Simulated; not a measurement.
# Ionisation of Mg⁺: one atom, several choices of functional

Aim: the ionisation energy of Mg⁺ ([Ne] 3s1) to Mg²⁺ ([Ne]) for each choice of functional, and which comes nearest the tabulated value.

Program: a radial shooting solver on a logarithmic mesh, Libxc functionals. Level of theory: scalar-relativistic Kohn-Sham, spin-unpolarised, spherical densities, point nucleus. These are calculated values, not measurements, unless marked.

4 further runs of the same task are left out: 1 that didn't finish, 3 set aside as unsound or not needed.

**1. The system**

| Item | Value |
| --- | --- |
| element | magnesium (Z = 12) |
| charge | +1 |
| electrons | 11 |
| configuration | [Ne] 3s1 |
| ion | Mg²⁺, [Ne] |
| choices | revPBE; exchange-only B88; XLYP; OLYP; AM05; LDA (Slater exchange, VWN5 correlation); Wu-Cohen GGA; BP86 |

The outer shells:

Mg⁺
```
[Ne] core
3s [↑ ]
```

Mg²⁺
```
[He] core
2s [↑↓]
2p [↑↓][↑↓][↑↓]
```

**2. revPBE: Mg⁺**

Settings of this run:

```text
Z 12
configuration [Ne] 3s1
relativity scalar-relativistic
functional pbe_r,pbe
spin unpolarised
nucleus point
c 137.035999084
```

**3. revPBE: Mg²⁺**

Changes since step 2:

```diff
@@ -1,3 +1,3 @@
 Z 12
-configuration [Ne] 3s1
+configuration [Ne]
 relativity scalar-relativistic
```

**4. exchange-only B88: Mg⁺**

Settings of this run:

```text
Z 12
configuration [Ne] 3s1
relativity scalar-relativistic
functional b88,
spin unpolarised
nucleus point
c 137.035999084
```

**5. exchange-only B88: Mg²⁺**

Settings of this run:

```text
Z 12
configuration [Ne]
relativity scalar-relativistic
functional b88,
spin unpolarised
nucleus point
c 137.035999084
```

**6. XLYP: Mg⁺**

Settings of this run:

```text
Z 12
configuration [Ne] 3s1
relativity scalar-relativistic
functional xlyp
spin unpolarised
nucleus point
c 137.035999084
```

**7. XLYP: Mg²⁺**

Settings of this run:

```text
Z 12
configuration [Ne]
relativity scalar-relativistic
functional xlyp
spin unpolarised
nucleus point
c 137.035999084
```

**8. OLYP: Mg⁺**

Settings of this run:

```text
Z 12
configuration [Ne] 3s1
relativity scalar-relativistic
functional optx,lyp
spin unpolarised
nucleus point
c 137.035999084
```

**9. OLYP: Mg²⁺**

Settings of this run:

```text
Z 12
configuration [Ne]
relativity scalar-relativistic
functional optx,lyp
spin unpolarised
nucleus point
c 137.035999084
```

**10. AM05: Mg⁺**

Settings of this run:

```text
Z 12
configuration [Ne] 3s1
relativity scalar-relativistic
functional am05,am05
spin unpolarised
nucleus point
c 137.035999084
```

**11. AM05: Mg²⁺**

Changes since step 10:

```diff
@@ -1,3 +1,3 @@
 Z 12
-configuration [Ne] 3s1
+configuration [Ne]
 relativity scalar-relativistic
```

**12. LDA (Slater exchange, VWN5 correlation): Mg⁺**

Settings of this run:

```text
Z 12
configuration [Ne] 3s1
relativity scalar-relativistic
functional lda,vwn5
spin unpolarised
nucleus point
c 137.035999084
```

**13. LDA (Slater exchange, VWN5 correlation): Mg²⁺**

Settings of this run:

```text
Z 12
configuration [Ne]
relativity scalar-relativistic
functional lda,vwn5
spin unpolarised
nucleus point
c 137.035999084
```

**14. Wu-Cohen GGA: Mg⁺**

Settings of this run:

```text
Z 12
configuration [Ne] 3s1
relativity scalar-relativistic
functional wc,pbe
spin unpolarised
nucleus point
c 137.035999084
```

**15. Wu-Cohen GGA: Mg²⁺**

Settings of this run:

```text
Z 12
configuration [Ne]
relativity scalar-relativistic
functional wc,pbe
spin unpolarised
nucleus point
c 137.035999084
```

**16. BP86: Mg⁺**

Settings of this run:

```text
Z 12
configuration [Ne] 3s1
relativity scalar-relativistic
functional b88,p86
spin unpolarised
nucleus point
c 137.035999084
```

**17. BP86: Mg²⁺**

Settings of this run:

```text
Z 12
configuration [Ne]
relativity scalar-relativistic
functional b88,p86
spin unpolarised
nucleus point
c 137.035999084
```

Before running it: what results should come out? Wanted: for each run, functional; E(Mg⁺); Δ-SCF; −ε(HOMO); <r> HOMO; error.

The runs gave:

```csv
functional,E(Mg⁺) (hartree),Δ-SCF (eV),−ε(HOMO) (eV),<r> HOMO (bohr),error (eV)
revPBE,-200.06964,14.945,11.293,2.812,-0.09
exchange-only B88,-199.68796,14.448,10.782,2.822,-0.59
XLYP,-200.21588,15.330,11.440,2.775,+0.29
OLYP,-200.12069,15.102,11.078,2.833,+0.07
AM05,-199.26703,14.767,11.272,2.806,-0.27
"LDA (Slater exchange, VWN5 correlation)",-199.16392,15.042,11.520,2.777,+0.01
Wu-Cohen GGA,-199.79226,14.783,11.288,2.807,-0.25
BP86,-200.12289,14.913,11.508,2.793,-0.12
```

**Reading.** The NIST Atomic Spectra Database lists 15.035 eV (measured). The smallest miss is that of LDA (Slater exchange, VWN5 correlation) (+0.01 eV), the largest that of exchange-only B88 (-0.59 eV). The ionisation energies span 0.88 eV, the total energies of Mg⁺ 28.6 eV: most of the change in the total cancels in the difference. Spin polarisation and multiplet splitting are left out, so open shells lie too high by an amount that depends on their filling.

**Sources of the measured values.**

From NIST Atomic Spectra Database: ionisation energy of Mg⁺ 15.0353 eV.

Run times: 16 timed runs behind this took 0.05 to 0.07 s of wall time each (median 0.05 s), on one thread (processor not recorded).
